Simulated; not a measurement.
**BP: stress in a strained cell**

Aim: deform BP (equal xx and yy strain of +3 %) and compute stress, forces and field gradients with LAPW, PAW and all-electron datasets made for the crystal.

Computed with an electronic-structure code (DFT PBE, scalar-relativistic, unless a step's input says otherwise).

### 1 The system as given

Symmetry: F-43m, No. 216, cubic system. Conventional cell: a = 4.538 Å, b = 4.538 Å, c = 4.538 Å, α = 90.00°, β = 90.00°, γ = 90.00°. B (site symmetry -43m) has 4 P at 1.97 Å as nearest neighbours. P (site symmetry -43m) is surrounded by 4 B at 1.97 Å.

As a file:

```
B P
1.0
     0.00000    2.26900    2.26900
     2.26900    0.00000    2.26900
     2.26900    2.26900    0.00000
B P
1 1
Direct
  0.00000 0.00000 0.00000
  0.75000 0.75000 0.75000
```

Atoms are numbered in the order of the input: B1, P2.

### 2 After the deformation

Space group F-43m before, I-4m2 after.

### 3 LAPW, all electrons

Input file input.yaml:

```yaml
crystal:
  lattice:
    - [0.0, 2.33707, 2.269]
    - [2.33707, 0.0, 2.269]
    - [2.33707, 2.33707, 0.0]
  atoms:
    - { symbol: B, position: [0.0, 0.0, 0.0] }
    - { symbol: P, position: [0.75, 0.75, 0.75] }
kpoints:
  mp_grid: { grid: [15, 15, 15] }
  band_path:
    path:
      - [0.0, 0.0, 0.0]
      - [0.0, 0.5, 0.5]
      - [0.25, 0.75, 0.5]
      - [0.0, 0.5, 0.0]
      - [0.0, 0.0, 0.0]
      - [0.5, 0.5, 0.0]
      - [0.3826125, 0.6173875, 0.0]
      - [-0.3826125, 0.3826125, 0.0]
      - [0.0, 0.0, 0.0]
    npoints: 5
scf:
  occupations: { method: fermi_dirac, width: 0.05 }
hamiltonian:
  xc: pbe
  pseudopotentials: { kind: all_electron, lapw: { basis_error: 0.001 } }
output:
  forces: true
  stress: true
  eigenvalues: true
```

Run with:

```sh
dft run input.yaml --threads 1 --pin off --max-ram 3072MiB --backend cpu --events-out ev --progress --plain --runs-dir out
```

What it wrote, shortened:

```text
LAPW: plane waves up to 8.378 Å⁻¹, error target 1.0e-3 eV per atom; small_component_spin mean_spin; B in spheres of 0.931 Å, 5 of its electrons in bands, Dirac shells []; P in spheres of 1.074 Å, 13 of its electrons in bands, Dirac shells []
[...]
Pseudopotentials: kind: all_electron
Pseudopotential: B, LAPW, valence charge 5, Koelling and Harmon's equation, gaussian nucleus
Pseudopotential: P, LAPW, valence charge 13, Koelling and Harmon's equation, gaussian nucleus
Functional definition: PBE
[...]
Crystal: 2 atoms, lattice volume = 24.786 Å³
Basis set: ecut = 267.4065209005825 eV, 259 PW (Γ), exchange–correlation at level 2
Bands: 13, of which v1, the nominal top of the filled ones, is band 9 counted from 1 (8 counted from 0)
Symmetry: 8 space group operations
Space group: I-4m2 (ITA 119), of the structure as read, at distance tolerance 2.9e-5 Å
k-points: 288 of 3375 (time reversal used)
[...]
SCF iter   1: F=—  HF=-9986.538056 eV  |F-HF|=—  |Δ(HF+E_count)|=         —  Δρ=7.70e-2  dr2=1.66e0  ethr=9.22e-3  ⟨swp⟩=2.0  Hψ=27903  notcnv=0
[...]
the basis was enlarged: its passes take 143.5 KiB over the memory plan, 1 of 1 planned eigensolver slots
[...]
SCF iter   6: F=-9985.979127 eV  HF=-9985.979127 eV  |F-HF|=8.74e-8  |Δ(HF+E_count)|=   3.72e-6  Δρ=1.58e-5  dr2=3.40e-8  ethr=1.83e-8  ⟨swp⟩=3.0  Hψ=10203  notcnv=0
[...]
NSCF: frozen V_eff on 41 k-points
SCF converged after 6 iterations
Free energy (F): -9985.979127 eV
[...]
E sigma→0 (E₀):  -9985.979127 eV
Entropy (-TS):   -0.000000 eV (-0.000 meV/atom)
Fermi energy:    9.969016 eV
[...]
--- Forces (eV/Å), atoms counted from 1 ---
  atom   1  B     -0.00000000     0.00000000     0.00000000
  atom   2  P      0.00000000     0.00000000    -0.00000000
[...]
--- Stress (GPa, compression-positive) ---
      -10.101259       0.000000      -0.000000
        0.000000     -10.101259       0.000000
       -0.000000       0.000000      -2.871167
  P = ⅓ Tr σ = -7.6912 GPa (-76.912 kbar)
--- Band table (eV; the first three rows and the last of 288) ---
  k-point 0: bands = ["-163.8764", "-159.0230", "-109.5050", "-109.5021", "-109.5021", "-5.5813", "9.2679", "9.2679", "9.5394", "12.5753", "12.7455", "12.7455", "15.8419"]
[...]
```

Wall time 35 s (1 thread of Intel Xeon Platinum 8375C at 2.90GHz (Ice Lake), shared host); peak memory 0.44 GiB.

Result: pressure -7.69 GPa; gap 0.90 eV, indirect from Γ to Γ–M.

### 4 PAW on the default files

Input file input.yaml:

```yaml
crystal:
  lattice:
    - [0.0, 2.33707, 2.269]
    - [2.33707, 0.0, 2.269]
    - [2.33707, 2.33707, 0.0]
  atoms:
    - { symbol: B, position: [0.0, 0.0, 0.0] }
    - { symbol: P, position: [0.75, 0.75, 0.75] }
kpoints:
  mp_grid: { grid: [15, 15, 15] }
scf:
  occupations: { method: fermi_dirac, width: 0.05 }
hamiltonian:
  xc: pbe
  pseudopotentials: { kind: paw }
output:
  forces: true
  stress: true
  eigenvalues: true
  efg: { contact_densities: true }
  write_density: true
  write_potential: true
  elf: true
  volumetric_format: npy
```

Run with:

```sh
dft run input.yaml --threads 1 --pin off --max-ram 3072MiB --backend cpu --events-out ev --progress --plain --runs-dir out
```

What it wrote, shortened:

```text
[...]
Pseudopotentials: kind: paw
Pseudopotential: B, paw, valence charge 3, recommended cutoff 420 eV (normal)
Pseudopotential: P, paw, valence charge 5, recommended cutoff 420 eV (normal)
[... 1 set-up line as earlier in the session ...]
[...]
Crystal: 2 atoms, lattice volume = 24.786 Å³
Basis set: ecut = 420 eV, 515 PW (Γ), exchange–correlation on 48×48×48 points (8 copies of the dense FFT grid, shifted against one another)
Bands: 8, of which v1, the nominal top of the filled ones, is band 4 counted from 1 (3 counted from 0)
[... 2 set-up lines as earlier in the session ...]
k-points: 288 of 3375 (time reversal used)
[...]
SCF iter   1: F=—  HF=-912.404657 eV  |F-HF|=—  |Δ(HF+E_count)|=         —  Δρ=1.48e-3  dr2=5.28e-4  ethr=1.77e-3  ⟨swp⟩=6.1  Hψ=21416  notcnv=0
[...]
Entropy (-TS):   -0.000000 eV (-0.000 meV/atom)
Fermi energy:    9.084764 eV
[...]
--- Forces (eV/Å), atoms counted from 1 ---
  atom   1  B     -0.00000000     0.00000000     0.00000000
  atom   2  P      0.00000000     0.00000000     0.00000000
[...]
--- Stress (GPa, compression-positive) ---
      -10.068513      -0.000000       0.000000
       -0.000000     -10.068513       0.000000
        0.000000       0.000000      -2.844079
  P = ⅓ Tr σ = -7.6604 GPa (-76.604 kbar)
--- PAW observables at the nuclei: V_zz in 10²¹ V/m², potentials from the cell's mean, atoms counted from 1 ---
  atom   1  B  V_zz =    -0.020213   η = 0.0000   by run symmetry: allowed
            electrostatic potential = -324.919899 V   contact ρ = 486.107191 e/Å³
  atom   2  P  V_zz =    -0.141384   η = 0.0000   by run symmetry: allowed
            electrostatic potential = -1494.593964 V   contact ρ = 16016.498770 e/Å³
--- Band table (eV; the first three rows and the last of 288) ---
  k-point 0: bands = ["-6.4642", "8.3847", "8.3847", "8.6563", "11.6894", "11.8595", "11.8595", "14.9518"]
[...]
```

Run time: 9 s. Hardware: 1 thread of Intel Xeon Platinum 8375C at 2.90GHz (Ice Lake), shared host; peak memory 0.43 GiB.

Read from it: pressure -7.66 GPa; gap on the k mesh 0.89 eV (an odd mesh misses the zone boundary); Vzz B1 -0.02 (η = 0.00), P2 -0.14 (η = 0.00) (10²¹ V/m²).

The fields are shown in the conventional cell of this run's space group, carried over from its grid by interpolation.

Density in a lattice plane of the grid's cell (edges 3.31 and 4.54 Å, at 0.000 of the third edge), which holds B and P.

Ten even steps from ' ' (0.03 e/Å³) to '@' (0.91 e/Å³):
```
==++****==--::..........::--==****++
******==--::....      ....::--==****
**++==--::..              ..::--==++
==----::..                  ..::----
::::....                      ....::
......                          ....
                                    
                                    
              ..........            
          ....::::--::::....        
        ..::--==++++++==--::..      
      ..::--==**********==--::..    
    ..::--==++++++==++++++==--::..  
....::--==****==......==****==--::..
::::--==**##**--      --**##**==--::
======**##@@%%++::..::++%%@@##**====
******##%%@@@@%%**==**%%@@@@%%##****
**##%%%%%%%%%%%%##**##%%%%%%%%%%%%##
==**%%%%####**++++++++++**####%%%%**
::==**##**++==----------==++**##**==
```
Columns run along the first of these edges and rows up along the second, over one cell in 18 and 20 even steps from the bottom left corner. Atoms in the plane (fractional): B at (0.00, 0.00), P at (0.50, 0.25).

ELF in the same plane.

Values, 12 rows by 8 columns:
```
0.16 0.32 0.43 0.28 0.18 0.28 0.43 0.32
0.60 0.52 0.28 0.08 0.03 0.08 0.28 0.52
0.44 0.33 0.13 0.03 0.01 0.03 0.13 0.33
0.15 0.10 0.04 0.03 0.03 0.03 0.04 0.10
0.04 0.03 0.05 0.12 0.18 0.12 0.05 0.03
0.02 0.04 0.19 0.46 0.58 0.46 0.19 0.04
0.04 0.13 0.43 0.64 0.69 0.64 0.43 0.13
0.15 0.36 0.56 0.26 0.03 0.26 0.56 0.36
0.45 0.69 0.81 0.17 0.03 0.17 0.81 0.69
0.60 0.85 0.94 0.73 0.05 0.73 0.94 0.85
0.16 0.71 0.93 0.88 0.69 0.88 0.93 0.71
0.02 0.24 0.75 0.71 0.58 0.71 0.75 0.24
```
Columns run along the first of these edges and rows up along the second, over one cell in 8 and 12 even steps from the bottom left corner. Atoms in the plane (fractional): B at (0.00, 0.00), P at (0.50, 0.25).

Both are smooth fields of the valence electrons: close to the nuclei they are not physical.

Maxima of ELF outside the ion cores: 0.95 on the P–B line, 0.9 Å from P.

### 5 All-electron PAW on datasets made for the crystal

input.yaml, as its differences from that of step 4:

```diff
@@ -14,3 +14,3 @@
   xc: pbe
-  pseudopotentials: { kind: paw }
+  pseudopotentials: { kind: all_electron, datasets: crystal }
 output:
@@ -20,5 +20 @@
   efg: { contact_densities: true }
-  write_density: true
-  write_potential: true
-  elf: true
-  volumetric_format: npy
```

Run with:

```sh
dft run input.yaml --threads 1 --pin off --max-ram 3072MiB --backend cpu --events-out ev --progress --plain --runs-dir out
```

What it wrote, shortened:

```text
[...]
[... 1 set-up line as earlier in the session ...]
Pseudopotential: B, paw, valence charge 3, recommended cutoff 280 eV (normal), Koelling and Harmon's equation, gaussian nucleus
Pseudopotential: P, paw, valence charge 5, recommended cutoff 280 eV (normal), Koelling and Harmon's equation, gaussian nucleus
[... 1 set-up line as earlier in the session ...]
[...]
Crystal: 2 atoms, lattice volume = 24.786 Å³
Basis set: ecut = 280 eV, 275 PW (Γ), exchange–correlation on 36×36×40 points (8 copies of the dense FFT grid, shifted against one another)
Bands: 8, of which v1, the nominal top of the filled ones, is band 4 counted from 1 (3 counted from 0)
[... 2 set-up lines as earlier in the session ...]
k-points: 288 of 3375 (time reversal used)
[...]
  The terms above E_closure are by the made datasets' own strengths, without shells solved beside the bands.
--- Forces (eV/Å), atoms counted from 1 ---
  atom   1  B     -0.00000000    -0.00000000     0.00000000
  atom   2  P      0.00000000     0.00000000    -0.00000000
[...]
--- Stress (GPa, compression-positive) ---
      -10.107984       0.000000       0.000000
        0.000000     -10.107984       0.000000
        0.000000       0.000000      -2.877489
  P = ⅓ Tr σ = -7.6978 GPa (-76.978 kbar)
--- PAW observables at the nuclei: V_zz in 10²¹ V/m², potentials from the cell's mean, atoms counted from 1 ---
  atom   1  B  V_zz =    -0.017535   η = 0.0000   by run symmetry: allowed
            electrostatic potential = -324.991201 V   contact ρ = 486.127036 e/Å³
  atom   2  P  V_zz =    -0.134082   η = 0.0000   by run symmetry: allowed
            electrostatic potential = -1494.454210 V   contact ρ = 16029.433559 e/Å³
--- Band table (eV; the first three rows and the last of 288) ---
  k-point 0: bands = ["-5.5812", "9.2679", "9.2679", "9.5394", "12.5753", "12.7454"]
[...]
```

It took 16 s on 1 thread of Intel Xeon Platinum 8375C at 2.90GHz (Ice Lake), shared host; peak memory 0.54 GiB.

Read from it: pressure -7.70 GPa; gap on the k mesh 0.90 eV (an odd mesh misses the zone boundary); Vzz B1 -0.02 (η = 0.00), P2 -0.13 (η = 0.00) (10²¹ V/m²).

### 6 Side by side

Stress (GPa, compression positive):

| method | xx | yy | zz | yz | xz | xy |
| --- | --- | --- | --- | --- | --- | --- |
| LAPW | -10.10 | -10.10 | -2.87 | 0.00 | 0.00 | 0.00 |
| PAW | -10.07 | -10.07 | -2.84 | 0.00 | 0.00 | 0.00 |
| crystal datasets | -10.11 | -10.11 | -2.88 | 0.00 | 0.00 | 0.00 |

| method | pressure (GPa) | gap on the k mesh (eV) | Vzz B1 (10²¹ V/m²) | Vzz P2 (10²¹ V/m²) | SCF cycles, all passes |
| --- | --- | --- | --- | --- | --- |
| LAPW | -7.69 | 0.90 | – | – | 6 |
| PAW | -7.66 | 0.89 | -0.02 | -0.14 | 6 |
| crystal datasets | -7.70 | 0.90 | -0.02 | -0.13 | 8 |

### 7 What came out

| quantity | value |
| --- | --- |
| pressure | LAPW -7.69, PAW -7.66, crystal datasets -7.70 GPa |
| largest shear or deviatoric stress (LAPW) | 4.82 GPa |

In words: The largest part of the stress beyond the pressure is 4.82 GPa in size, in the zz component; the atoms are carried along and not relaxed. No run of the undeformed cell stands beside it, so the pressure holds what the given cell had before the change. PAW: stress within 0.03 GPa of LAPW. Crystal datasets: stress within 0.01 GPa of LAPW.
